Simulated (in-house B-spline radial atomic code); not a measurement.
# Ho: excited configurations

How much energy does it take to promote electrons of Ho to other shells? Each configuration is solved by itself and compared with the reference.

Program: in-house B-spline radial atomic code version 1. Level of theory: Dirac-Hartree-Fock, average of configuration, Fermi nucleus, basis-set limit. These are calculated values, not measurements, unless marked.

## (1) What is computed

- element: holmium (Z = 67)
- charge: 0
- electrons: 67
- configuration: [Xe] 4f11 6s2
- Hamiltonian: Dirac-Coulomb
- nucleus: Fermi, rms radius 5.202 fm

The outer shells:

[Xe] 4f11 6s2
```
[Xe] core
4f [↑↓][↑↓][↑↓][↑↓][↑ ][↑ ][↑ ]
6s [↑↓]
```

The boxes draw the filling by Hund's rule, which heavy ions in jj coupling don't follow; these runs average over all states of the configuration.

Settings of the run:

```ini
Z = 67
electrons = 67.0
configuration = [Xe] 4f11 6s2
hamiltonian = dirac
method = hf
spin_polarised = False
nucleus = fermi
rms_radius = 5.2022
mass_number = 165
atomic_mass = 164.930329116
speed_of_light = 137.035999084
```

This reference run was done before. Its total energy is -12621.376865 hartree, and its levels are (the highest eight at most):

```csv
orbital,occupation,energy (eV),<r> (bohr)
4d3/2,4,-188.31,0.5924
4d5/2,6,-180.64,0.6034
5s1/2,2,-61.500,1.303
5p1/2,2,-36.021,1.467
5p3/2,4,-30.713,1.574
4f5/2,4.71429,-13.883,0.8043
4f7/2,6.28571,-12.771,0.8204
6s1/2,2,-5.167,4.376
```

## (2) [Kr] 4d9 4f10 5s2 5p6 6s2 7d1 7g1

Changes to the settings of step 1:

```diff
@@ -2,3 +2,3 @@
 electrons = 67.0
-configuration = [Xe] 4f11 6s2
+configuration = [Kr] 4d9 4f10 5s2 5p6 6s2 7d1 7g1
 hamiltonian = dirac
```

Main fields of the result record, rounded:

```text
{
  "status": "converged",
  "iterations": 10,
  "energy [hartree]": {"total": -12614.2648721, "kinetic": 13876.2230809, "nuclear": -31086.545864, "coulomb": 4857.52973328, "exact_exchange": -261.471822304},
  "breit [hartree]": {"gaunt": 13.58447, "retardation": -1.432301, "frequency_dependence": -0.2001451},
  "qed [hartree]": {"self_energy": 9.6236, "uehling": -1.624869, "wichmann_kroll": 0.05527108},
  "recoil [hartree]": 0.02671477,
  "total_with_corrections [hartree]": -12594.2321273,
  "orbitals [hartree, bohr; first row names the columns]": [
    ["name", "occ", "eps", "<r>"],
    ["1s1/2", 2.0, -2057.6436, 0.020736],
    ["2s1/2", 2.0, -349.94188, 0.087456],
    ["2p1/2", 2.0, -332.33267, 0.072983],
    ["2p3/2", 4.0, -300.7606, 0.080106],
    ["3s1/2", 2.0, -81.221784, 0.22864],
    ["3p1/2", 2.0, -73.527882, 0.21872],
    ["3p3/2", 4.0, -66.807162, 0.232],
    ["3d3/2", 4.0, -53.798598, 0.20538],
    ["3d5/2", 6.0, -52.347255, 0.20954],
    ["4s1/2", 2.0, -18.025117, 0.51727],
    ["4p1/2", 2.0, -14.883888, 0.52758],
    ["4p3/2", 4.0, -13.3517, 0.55627],
    ["4d3/2", 3.6, -8.2249779, 0.58575],
    ["4d5/2", 5.4, -7.9409211, 0.59616],
    ["4f5/2", 4.2857, -1.75535, 0.72232],
    ["4f7/2", 5.7143, -1.7126503, 0.73085],
    ["5s1/2", 2.0, -3.2415356, 1.24],
    ["5p1/2", 2.0, -2.2267825, 1.3675],
    ["5p3/2", 4.0, -1.9955939, 1.4523],
    ["6s1/2", 2.0, -0.64193252, 3.156],
    ["7d3/2", 0.4, -0.083803714, 12.989],
    ["7d5/2", 0.6, -0.083057737, 13.098],
    ["7g7/2", 0.44444, -0.010997367, 57.635],
    ["7g9/2", 0.55556, -0.010996395, 57.646]
  ],
  "sum_r [bohr^k]": {"-1": 463.9941, "1": 109.5303, "2": 4034.954},
  "energy_minus_base [hartree]": 7.11199273,
  "energy_minus_base_with_corrections [hartree]": 7.11299763
}
```

Run time: 7.7 s. Hardware: 1 thread, shared host.

energy_minus_base is the energy less that of the reference run.

Radial density 4πr²n(r) and radial functions P(r) = rR(r):

| r (bohr) | 4πr²n | 4f7/2 | 7d5/2 | 7g9/2 |
| --- | --- | --- | --- | --- |
| 0.00390 | 36.96 | 0.0000 | 0.0000 | 0.0000 |
| 0.00691 | 67.13 | 0.0000 | 0.0001 | 0.0000 |
| 0.0122 | 91.08 | 0.0001 | 0.0005 | 0.0000 |
| 0.0217 | 85.43 | 0.0007 | 0.0021 | 0.0000 |
| 0.0383 | 91.53 | 0.0052 | 0.0078 | 0.0000 |
| 0.0679 | 118.9 | 0.0330 | 0.0230 | 0.0000 |
| 0.120 | 90.36 | 0.1604 | 0.0409 | 0.0000 |
| 0.213 | 97.57 | 0.5368 | 0.0164 | 0.0000 |
| 0.377 | 49.34 | 1.0633 | -0.0561 | 0.0000 |
| 0.667 | 38.97 | 1.1076 | -0.0214 | 0.0000 |
| 1.18 | 12.57 | 0.5826 | 0.1117 | 0.0001 |
| 2.09 | 2.453 | 0.1401 | 0.0935 | 0.0009 |
| 3.70 | 0.6364 | 0.0101 | -0.1409 | 0.0062 |
| 6.55 | 0.03921 | 0.0001 | -0.1557 | 0.0346 |
| 11.6 | 0.1046 | 0.0000 | 0.3063 | 0.0972 |
| 20.5 | 0.01979 | 0.0000 | 0.1376 | 0.0360 |
| 36.4 | 0.01122 | 0.0000 | 0.0017 | -0.1060 |
| 64.4 | 0.02790 | 0.0000 | 0.0000 | 0.1670 |
| 114 | 0.0001415 | 0.0000 | 0.0000 | 0.0119 |
| 202 | 2.816e-12 | 0.0000 | 0.0000 | 0.0000 |

On the record's full grid the radial density has clear maxima near r = 0.016, 0.068, 0.16, 0.50, 12, 36, 64 bohr.

## (3) [Kr] 4d10 4f10 5s2 5p5 6s2 7p2

Changes to the settings of step 2:

```diff
@@ -2,3 +2,3 @@
 electrons = 67.0
-configuration = [Kr] 4d9 4f10 5s2 5p6 6s2 7d1 7g1
+configuration = [Kr] 4d10 4f10 5s2 5p5 6s2 7p2
 hamiltonian = dirac
```

Main fields:

```text
{
  "status": "converged",
  "iterations": 10,
  "energy [hartree]": {"total": -12619.8234481, "kinetic": 13881.3520925, "nuclear": -31123.8836569, "coulomb": 4885.65742023, "exact_exchange": -262.949303869},
  "breit [hartree]": {"gaunt": 13.58801, "retardation": -1.43281, "frequency_dependence": -0.199904},
  "qed [hartree]": {"self_energy": 9.62208, "uehling": -1.624678, "wichmann_kroll": 0.05526444},
  "recoil [hartree]": 0.02669759,
  "total_with_corrections [hartree]": -12599.7887931,
  "orbitals [hartree, bohr; first row names the columns]": [
    ["name", "occ", "eps", "<r>"],
    ["1s1/2", 2.0, -2057.0676, 0.020736],
    ["2s1/2", 2.0, -349.36178, 0.087462],
    ["2p1/2", 2.0, -331.74904, 0.072988],
    ["2p3/2", 4.0, -300.17916, 0.080113],
    ["3s1/2", 2.0, -80.717125, 0.22871],
    ["3p1/2", 2.0, -73.017849, 0.2188],
    ["3p3/2", 4.0, -66.301829, 0.2321],
    ["3d3/2", 4.0, -53.288431, 0.20523],
    ["3d5/2", 6.0, -51.838376, 0.20937],
    ["4s1/2", 2.0, -17.627915, 0.51872],
    ["4p1/2", 2.0, -14.50672, 0.52981],
    ["4p3/2", 4.0, -12.985025, 0.55892],
    ["4d3/2", 4.0, -7.8199394, 0.58995],
    ["4d5/2", 6.0, -7.5382004, 0.60074],
    ["4f5/2", 4.2857, -1.4095812, 0.75044],
    ["4f7/2", 5.7143, -1.3690767, 0.76051],
    ["5s1/2", 2.0, -2.9805734, 1.2563],
    ["5p1/2", 1.6667, -2.0314144, 1.3907],
    ["5p3/2", 3.3333, -1.8143375, 1.4773],
    ["6s1/2", 2.0, -0.52468274, 3.2019],
    ["7p1/2", 0.66667, -0.079585433, 9.8349],
    ["7p3/2", 1.3333, -0.075633182, 10.231]
  ],
  "sum_r [bohr^k]": {"-1": 464.5514, "1": 58.79913, "2": 280.9044},
  "energy_minus_base [hartree]": 1.55341677,
  "energy_minus_base_with_corrections [hartree]": 1.55633182
}
```

Run time: 2.8 s. Hardware: 1 thread, shared host.

## (4) Configuration [Kr] 4d9 4f10 5s2 5p6 5d1 6s2 7g1

Changes to the settings of step 3:

```diff
@@ -2,3 +2,3 @@
 electrons = 67.0
-configuration = [Kr] 4d10 4f10 5s2 5p5 6s2 7p2
+configuration = [Kr] 4d9 4f10 5s2 5p6 5d1 6s2 7g1
 hamiltonian = dirac
```

Main fields:

```text
{
  "status": "converged",
  "iterations": 10,
  "energy [hartree]": {"total": -12614.7092161, "kinetic": 13876.5621652, "nuclear": -31107.2358468, "coulomb": 4877.55198308, "exact_exchange": -261.587517605},
  "breit [hartree]": {"gaunt": 13.58405, "retardation": -1.432267, "frequency_dependence": -0.2001255},
  "qed [hartree]": {"self_energy": 9.623104, "uehling": -1.624795, "wichmann_kroll": 0.05526862},
  "recoil [hartree]": 0.0267137,
  "total_with_corrections [hartree]": -12594.6772635,
  "orbitals [hartree, bohr; first row names the columns]": [
    ["name", "occ", "eps", "<r>"],
    ["1s1/2", 2.0, -2057.3305, 0.020736],
    ["2s1/2", 2.0, -349.62565, 0.087457],
    ["2p1/2", 2.0, -332.01693, 0.072983],
    ["2p3/2", 4.0, -300.44476, 0.080106],
    ["3s1/2", 2.0, -80.908352, 0.22865],
    ["3p1/2", 2.0, -73.214655, 0.21873],
    ["3p3/2", 4.0, -66.49409, 0.23201],
    ["3d3/2", 4.0, -53.485681, 0.20538],
    ["3d5/2", 6.0, -52.034358, 0.20954],
    ["4s1/2", 2.0, -17.71185, 0.51728],
    ["4p1/2", 2.0, -14.571578, 0.52755],
    ["4p3/2", 4.0, -13.038946, 0.55623],
    ["4d3/2", 3.6, -7.9134903, 0.58559],
    ["4d5/2", 5.4, -7.6292436, 0.596],
    ["4f5/2", 4.2857, -1.4431312, 0.72505],
    ["4f7/2", 5.7143, -1.400329, 0.73379],
    ["5s1/2", 2.0, -2.935988, 1.248],
    ["5p1/2", 2.0, -1.9363384, 1.3819],
    ["5p3/2", 4.0, -1.7096698, 1.471],
    ["5d3/2", 0.4, -0.56769547, 2.1456],
    ["5d5/2", 0.6, -0.55447128, 2.1928],
    ["6s1/2", 2.0, -0.44953679, 3.4546],
    ["7g7/2", 0.44444, -0.01020479, 63.492],
    ["7g9/2", 0.55556, -0.010204788, 63.492]
  ],
  "sum_r [bohr^k]": {"-1": 464.3029, "1": 105.245, "2": 4620.029},
  "energy_minus_base [hartree]": 6.66764872,
  "energy_minus_base_with_corrections [hartree]": 6.6678614
}
```

Wall time 8.1 s (1 thread, shared host).

## (5) Configuration [Kr] 4d9 4f11 5s2 5p6 6s1 7p1 8p1

Changes to the settings of step 4:

```diff
@@ -2,3 +2,3 @@
 electrons = 67.0
-configuration = [Kr] 4d9 4f10 5s2 5p6 5d1 6s2 7g1
+configuration = [Kr] 4d9 4f11 5s2 5p6 6s1 7p1 8p1
 hamiltonian = dirac
```

Main fields:

```text
{
  "status": "converged",
  "iterations": 45,
  "energy [hartree]": {"total": -12614.7711968, "kinetic": 13876.2192708, "nuclear": -31118.5071889, "coulomb": 4889.81877939, "exact_exchange": -262.302058143},
  "breit [hartree]": {"gaunt": 13.57905, "retardation": -1.431481, "frequency_dependence": -0.2000591},
  "qed [hartree]": {"self_energy": 9.62183, "uehling": -1.624625, "wichmann_kroll": 0.05526286},
  "recoil [hartree]": 0.02670482,
  "total_with_corrections [hartree]": -12594.744514,
  "orbitals [hartree, bohr; first row names the columns]": [
    ["name", "occ", "eps", "<r>"],
    ["1s1/2", 2.0, -2057.1518, 0.020736],
    ["2s1/2", 2.0, -349.41925, 0.087454],
    ["2p1/2", 2.0, -331.81656, 0.07298],
    ["2p3/2", 4.0, -300.24142, 0.080102],
    ["3s1/2", 2.0, -80.662067, 0.22864],
    ["3p1/2", 2.0, -72.971897, 0.21871],
    ["3p3/2", 4.0, -66.249472, 0.23199],
    ["3d3/2", 4.0, -53.248161, 0.20537],
    ["3d5/2", 6.0, -51.795647, 0.20952],
    ["4s1/2", 2.0, -17.48618, 0.51824],
    ["4p1/2", 2.0, -14.353748, 0.52876],
    ["4p3/2", 4.0, -12.828335, 0.55774],
    ["4d3/2", 3.6, -7.7220783, 0.58866],
    ["4d5/2", 5.4, -7.4396228, 0.59932],
    ["4f5/2", 4.7143, -1.2544836, 0.7539],
    ["4f7/2", 6.2857, -1.2126655, 0.76465],
    ["5s1/2", 2.0, -2.8766022, 1.2709],
    ["5p1/2", 2.0, -1.9017244, 1.4098],
    ["5p3/2", 4.0, -1.687883, 1.5016],
    ["6s1/2", 1.0, -0.52641972, 3.3558],
    ["7p1/2", 0.33333, -0.10626843, 8.8175],
    ["7p3/2", 0.66667, -0.10176782, 9.1033],
    ["8p1/2", 0.33333, -0.040844974, 20.298],
    ["8p3/2", 0.66667, -0.039877985, 20.827]
  ],
  "sum_r [bohr^k]": {"-1": 464.4711, "1": 67.00713, "2": 593.3255},
  "energy_minus_base [hartree]": 6.60566802,
  "energy_minus_base_with_corrections [hartree]": 6.60061093
}
```

Wall time 22 s (1 thread, shared host).

## (6) Energies above the reference

| net move | configuration | energy above the reference (eV) | with Breit, QED, recoil (eV) | largest <r> (bohr) |
| --- | --- | --- | --- | --- |
| 4f, 5p → 2×7p | [Kr] 4d10 4f10 5s2 5p5 6s2 7p2 | 42.271 | 42.350 | 10.2 |
| 4d, 6s → 7p, 8p | [Kr] 4d9 4f11 5s2 5p6 6s1 7p1 8p1 | 179.75 | 179.61 | 20.8 |
| 4d, 4f → 5d, 7g | [Kr] 4d9 4f10 5s2 5p6 5d1 6s2 7g1 | 181.44 | 181.44 | 63.5 |
| 4d, 4f → 7d, 7g | [Kr] 4d9 4f10 5s2 5p6 6s2 7d1 7g1 | 193.53 | 193.55 | 57.6 |

**Reading.** At the bottom stands 4f, 5p → 2×7p (42.271 eV), at the top 4d, 4f → 7d, 7g (193.53 eV). 4 of them lie more than 2 % above the ionisation threshold that Koopmans' theorem gives (5.167 eV), where such states can decay by emitting an electron. Two partly filled shells share a symmetry and can mix in the average, which may lower the energy, for: 4f, 5p → 2×7p; 4d, 6s → 7p, 8p; 4d, 4f → 5d, 7g; 4d, 4f → 7d, 7g. These are averages over configurations, without correlation, not spectroscopic levels.

Members of this set that are not shown: 1 did not converge.
